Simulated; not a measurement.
**NbSiH₃+ (sextet): from a generated start to a stationary point**

Where does this start of NbSiH₃+ (sextet) end when it is relaxed?

The runs use an electronic-structure code, Gaussian basis; UKS PBE0/def2-TZVP.

### 1 The system as given

5 atoms, charge 1, spin multiplicity 6.

Atoms are counted from 1 here; the program's logs count them from 0.

Bond lengths: Nb1–Si2 2.594 Å, Si2–H3 1.543 Å, Si2–H4 1.562 Å, Si2–H5 1.562 Å. Angles: Nb1–Si2–H3 180.0°, Nb1–Si2–H4 93.1°, Nb1–Si2–H5 93.1°, H3–Si2–H4 86.9°, H3–Si2–H5 86.9°, H4–Si2–H5 173.7°.

The start was built by rule and, where that kept it together, relaxed with GFN2-xTB. Sticks and bond lists go by distance. No spin-orbit coupling is included. Elements past krypton take def2 core potentials.

### 2 The run

Input file in.yaml:

```yaml
crystal:
  periodic: [false, false, false]
  atoms:
    - {symbol: Nb, position_ang: [-0.635990, 0.192883, 0.003434]}
    - {symbol: Si, position_ang: [1.846205, -0.559916, -0.009969]}
    - {symbol: H, position_ang: [3.322974, -1.007789, -0.017943]}
    - {symbol: H, position_ang: [1.937769, -0.580209, 1.549660]}
    - {symbol: H, position_ang: [1.918187, -0.589222, -1.570481]}
basis:
  gaussian: {orbitals: def2-TZVP}
total_charge: 1
magnetization: {spin_polarized: true, initial_magnetization: 5}
hamiltonian: {xc: pbe0}
relax: {f_tol: 0.004, max_steps: 80}
```

Launch:

```bash
> dft run in.yaml --threads 1 --pin off --events-out ev --progress --plain --max-ram 2176MiB
```

Log:

```text
Functional definition: PBE0
  name "PBE0"
  cite "Adamo & Barone, J. Chem. Phys. 110, 6158 (1999) doi:10.1063/1.478522"
  cite "Perdew, Burke & Ernzerhof, Phys. Rev. Lett. 77, 3865 (1996) doi:10.1103/PhysRevLett.77.3865"
  parent pbe
  parameter a = 0.25
  parameter kappa = 0.804
  parameter beta = 0.06672455060314922
  exchange = (1 - a)*pbe_x(kappa = kappa, mu = beta*pi^2/3) + a*exact_x
  correlation = pbe_c(beta = beta)
771 factors; their error is unknown
mean field evaluation 1: about -9457.9144 eV, gradient 2.0e1 eV
mean field evaluation 2: about -9458.5746 eV, gradient 1.8e1 eV
mean field evaluation 4: about -9460.3129 eV, gradient 3.0e0 eV
mean field evaluation 8: about -9460.3970 eV, gradient 1.9e-1 eV
mean field evaluation 16: about -9460.4620 eV, gradient 4.5e-3 eV
mean field evaluation 32: about -9460.4008 eV, gradient 3.4e-1 eV
mean field -9460.46205035 eV, -347.6655678188 hartree, gradient 7.0e-6 eV, S^2 8.758297; 5 other end points of the search recorded, 0 dependent functions left out
the calculation of the forces begins
reference -9460.46208918 eV, -347.6655692459 hartree; 17, 12 occupied and 78, 83 virtual orbitals, 771 factors
relax step   1: F+E_penalty+E_count = -9460.46205035 eV  Δ(F+E_penalty+E_count) = +0.000e0 eV  max|allowed force component| = 1.468e0 eV/Å  Δτ_max = 0.0000 Å  (124 SCF iters, accepted)
these checks for a lower state are left out or cut short: starts, cluster_reference, orbital_swaps, neighbouring_geometries, increment
771 factors; their error is unknown
mean field -9460.91919831 eV, -347.6823676966 hartree, gradient 1.6e-5 eV, S^2 8.755794; 0 other end points of the search recorded, 0 dependent functions left out
the calculation of the forces begins
reference -9460.91923560 eV, -347.6823690667 hartree; 17, 12 occupied and 78, 83 virtual orbitals, 771 factors
relax step   2: F+E_penalty+E_count = -9460.91919831 eV  Δ(F+E_penalty+E_count) = -4.571e-1 eV  max|allowed force component| = 1.114e0 eV/Å  Δτ_max = 0.1950 Å  (78 SCF iters, accepted)
these checks for a lower state are left out or cut short: starts, cluster_reference, orbital_swaps, neighbouring_geometries, increment
771 factors; their error is unknown
mean field evaluation 64: about -9461.2995 eV, gradient 1.4e-5 eV
mean field -9461.29952059 eV, -347.6963442824 hartree, gradient 1.6e-5 eV, S^2 8.757700; 0 other end points of the search recorded, 0 dependent functions left out
the calculation of the forces begins
reference -9461.29955730 eV, -347.6963456316 hartree; 17, 12 occupied and 78, 83 virtual orbitals, 771 factors
relax step   3: F+E_penalty+E_count = -9461.29952059 eV  Δ(F+E_penalty+E_count) = -3.803e-1 eV  max|allowed force component| = 6.253e-1 eV/Å  Δτ_max = 0.1964 Å  (55 SCF iters, accepted)
these checks for a lower state are left out or cut short: starts, cluster_reference, orbital_swaps, neighbouring_geometries, increment
771 factors; their error is unknown
mean field -9461.50798198 eV, -347.7040050971 hartree, gradient 9.9e-6 eV, S^2 8.759426; 0 other end points of the search recorded, 0 dependent functions left out
the calculation of the forces begins
reference -9461.50802059 eV, -347.7040065164 hartree; 17, 12 occupied and 78, 83 virtual orbitals, 771 factors
relax step   4: F+E_penalty+E_count = -9461.50798198 eV  Δ(F+E_penalty+E_count) = -2.085e-1 eV  max|allowed force component| = 2.901e-1 eV/Å  Δτ_max = 0.1930 Å  (63 SCF iters, accepted)
these checks for a lower state are left out or cut short: starts, cluster_reference, orbital_swaps, neighbouring_geometries, increment
771 factors; their error is unknown
mean field -9461.52540774 eV, -347.7046454823 hartree, gradient 7.7e-6 eV, S^2 8.759994; 0 other end points of the search recorded, 0 dependent functions left out
the calculation of the forces begins
reference -9461.52544693 eV, -347.7046469224 hartree; 17, 12 occupied and 78, 83 virtual orbitals, 771 factors
relax step   5: F+E_penalty+E_count = -9461.52540774 eV  Δ(F+E_penalty+E_count) = -1.743e-2 eV  max|allowed force component| = 2.680e-1 eV/Å  Δτ_max = 0.0797 Å  (58 SCF iters, accepted)
these checks for a lower state are left out or cut short: starts, cluster_reference, orbital_swaps, neighbouring_geometries, increment
771 factors; their error is unknown
mean field evaluation 96: about -9461.5318 eV, gradient 1.6e-5 eV
mean field -9461.53179769 eV, -347.7048803085 hartree, gradient 8.3e-6 eV, S^2 8.759755; 0 other end points of the search recorded, 0 dependent functions left out
the calculation of the forces begins
reference -9461.53183658 eV, -347.7048817376 hartree; 17, 12 occupied and 78, 83 virtual orbitals, 771 factors
relax step   6: F+E_penalty+E_count = -9461.53179769 eV  Δ(F+E_penalty+E_count) = -6.390e-3 eV  max|allowed force component| = 5.619e-2 eV/Å  Δτ_max = 0.0244 Å  (60 SCF iters, accepted)
these checks for a lower state are left out or cut short: starts, cluster_reference, orbital_swaps, neighbouring_geometries, increment
771 factors; their error is unknown
mean field -9461.53214627 eV, -347.7048931187 hartree, gradient 6.3e-6 eV, S^2 8.759799; 0 other end points of the search recorded, 0 dependent functions left out
the calculation of the forces begins
reference -9461.53218511 eV, -347.7048945460 hartree; 17, 12 occupied and 78, 83 virtual orbitals, 771 factors
relax step   7: F+E_penalty+E_count = -9461.53214627 eV  Δ(F+E_penalty+E_count) = -3.486e-4 eV  max|allowed force component| = 2.287e-2 eV/Å  Δτ_max = 0.0072 Å  (62 SCF iters, accepted)
these checks for a lower state are left out or cut short: starts, cluster_reference, orbital_swaps, neighbouring_geometries, increment
771 factors; their error is unknown
mean field -9461.53217480 eV, -347.7048941671 hartree, gradient 8.4e-6 eV, S^2 8.759787; 0 other end points of the search recorded, 0 dependent functions left out
the calculation of the forces begins
reference -9461.53221364 eV, -347.7048955943 hartree; 17, 12 occupied and 78, 83 virtual orbitals, 771 factors
relax step   8: F+E_penalty+E_count = -9461.53217480 eV  Δ(F+E_penalty+E_count) = -2.853e-5 eV  max|allowed force component| = 5.102e-4 eV/Å  Δτ_max = 0.0013 Å  (48 SCF iters, accepted)
771 factors; their error is unknown
mean field evaluation 128: about -9455.2697 eV, gradient 3.3e1 eV
mean field evaluation 160: about -9461.1896 eV, gradient 3.8e0 eV
mean field -9461.53217480 eV, -347.7048941671 hartree, gradient 8.4e-6 eV, S^2 8.759787; 4 other end points of the search recorded, 0 dependent functions left out
the calculation of the forces begins
reference -9461.53221364 eV, -347.7048955943 hartree; 17, 12 occupied and 78, 83 virtual orbitals, 771 factors
Total energy: -9461.53221364 eV, -347.7048955943 hartree
Atom 0 at    -0.245187     0.074360     0.001324 Å, force     0.000083    -0.000025    -0.000000 eV/Å
Atom 1 at     2.202124    -0.667861    -0.011891 Å, force    -0.000425     0.000129     0.000002 eV/Å
Atom 2 at     3.604853    -1.093277    -0.019465 Å, force     0.000510    -0.000155    -0.000003 eV/Å
Atom 3 at     1.421765    -0.425015     1.281103 Å, force    -0.000086     0.000024    -0.000382 eV/Å
Atom 4 at     1.405589    -0.432460    -1.296369 Å, force    -0.000081     0.000027     0.000383 eV/Å
Dipole moment:     0.111485    -0.033811    -0.000602 e Å
```

Wall time 49 s (1 thread of Intel Xeon 6975P-C, shared host); peak memory 0.28 GiB.

The steps of the relaxation:

```tsv
step	energy from step 1 (eV)	largest force component (eV/Å)
1	0.0000	1.4681
2	-0.4571	1.1141
3	-0.8375	0.6253
4	-1.0459	0.2901
5	-1.0634	0.2680
6	-1.0697	0.0562
7	-1.0701	0.0229
8	-1.0701	0.0005
```

Close pairs (by a distance rule), those that changed most:

```tsv
bond	before (Å)	after (Å)	change (Å)
Nb1–H5	3.100	2.160	-0.940
Nb1–H4	3.100	2.160	-0.940
Si2–H3	1.543	1.466	-0.077
Nb1–Si2	2.594	2.557	-0.036
Si2–H4	1.562	1.530	-0.033
Si2–H5	1.562	1.530	-0.033
```

Mulliken charges at the end point, from the report:

```tsv
atom	value (e)
Nb1	0.63
Si2	0.04
H3	0.13
H4	0.10
H5	0.10
```

At the end: Bond lengths: Nb1–Si2 2.557 Å, Nb1–H4 2.160 Å, Nb1–H5 2.160 Å, Si2–H3 1.466 Å, Si2–H4 1.530 Å, Si2–H5 1.530 Å. Angles: Si2–Nb1–H4 36.6°, Si2–Nb1–H5 36.6°, H4–Nb1–H5 73.3°, Nb1–Si2–H3 180.0°, Nb1–Si2–H4 57.4°, Nb1–Si2–H5 57.4°, H3–Si2–H4 122.6°, H3–Si2–H5 122.6°, H4–Si2–H5 114.8°, Nb1–H4–Si2 86.0°, Nb1–H5–Si2 86.0°.

### 3 What came out

```
                  quantity          value
                     steps              8
             energy gained       1.070 eV
shift from the start (rms)        0.473 Å
              total energy  -9461.5322 eV
                      ⟨S²⟩          8.760
```

By distance, Nb1–H4, Nb1–H5 formed. Nb1–H5 went from 3.100 to 2.160 Å. No vibrations were run, so this is a stationary point, not a proven minimum, and this spin need not be the ground state's.
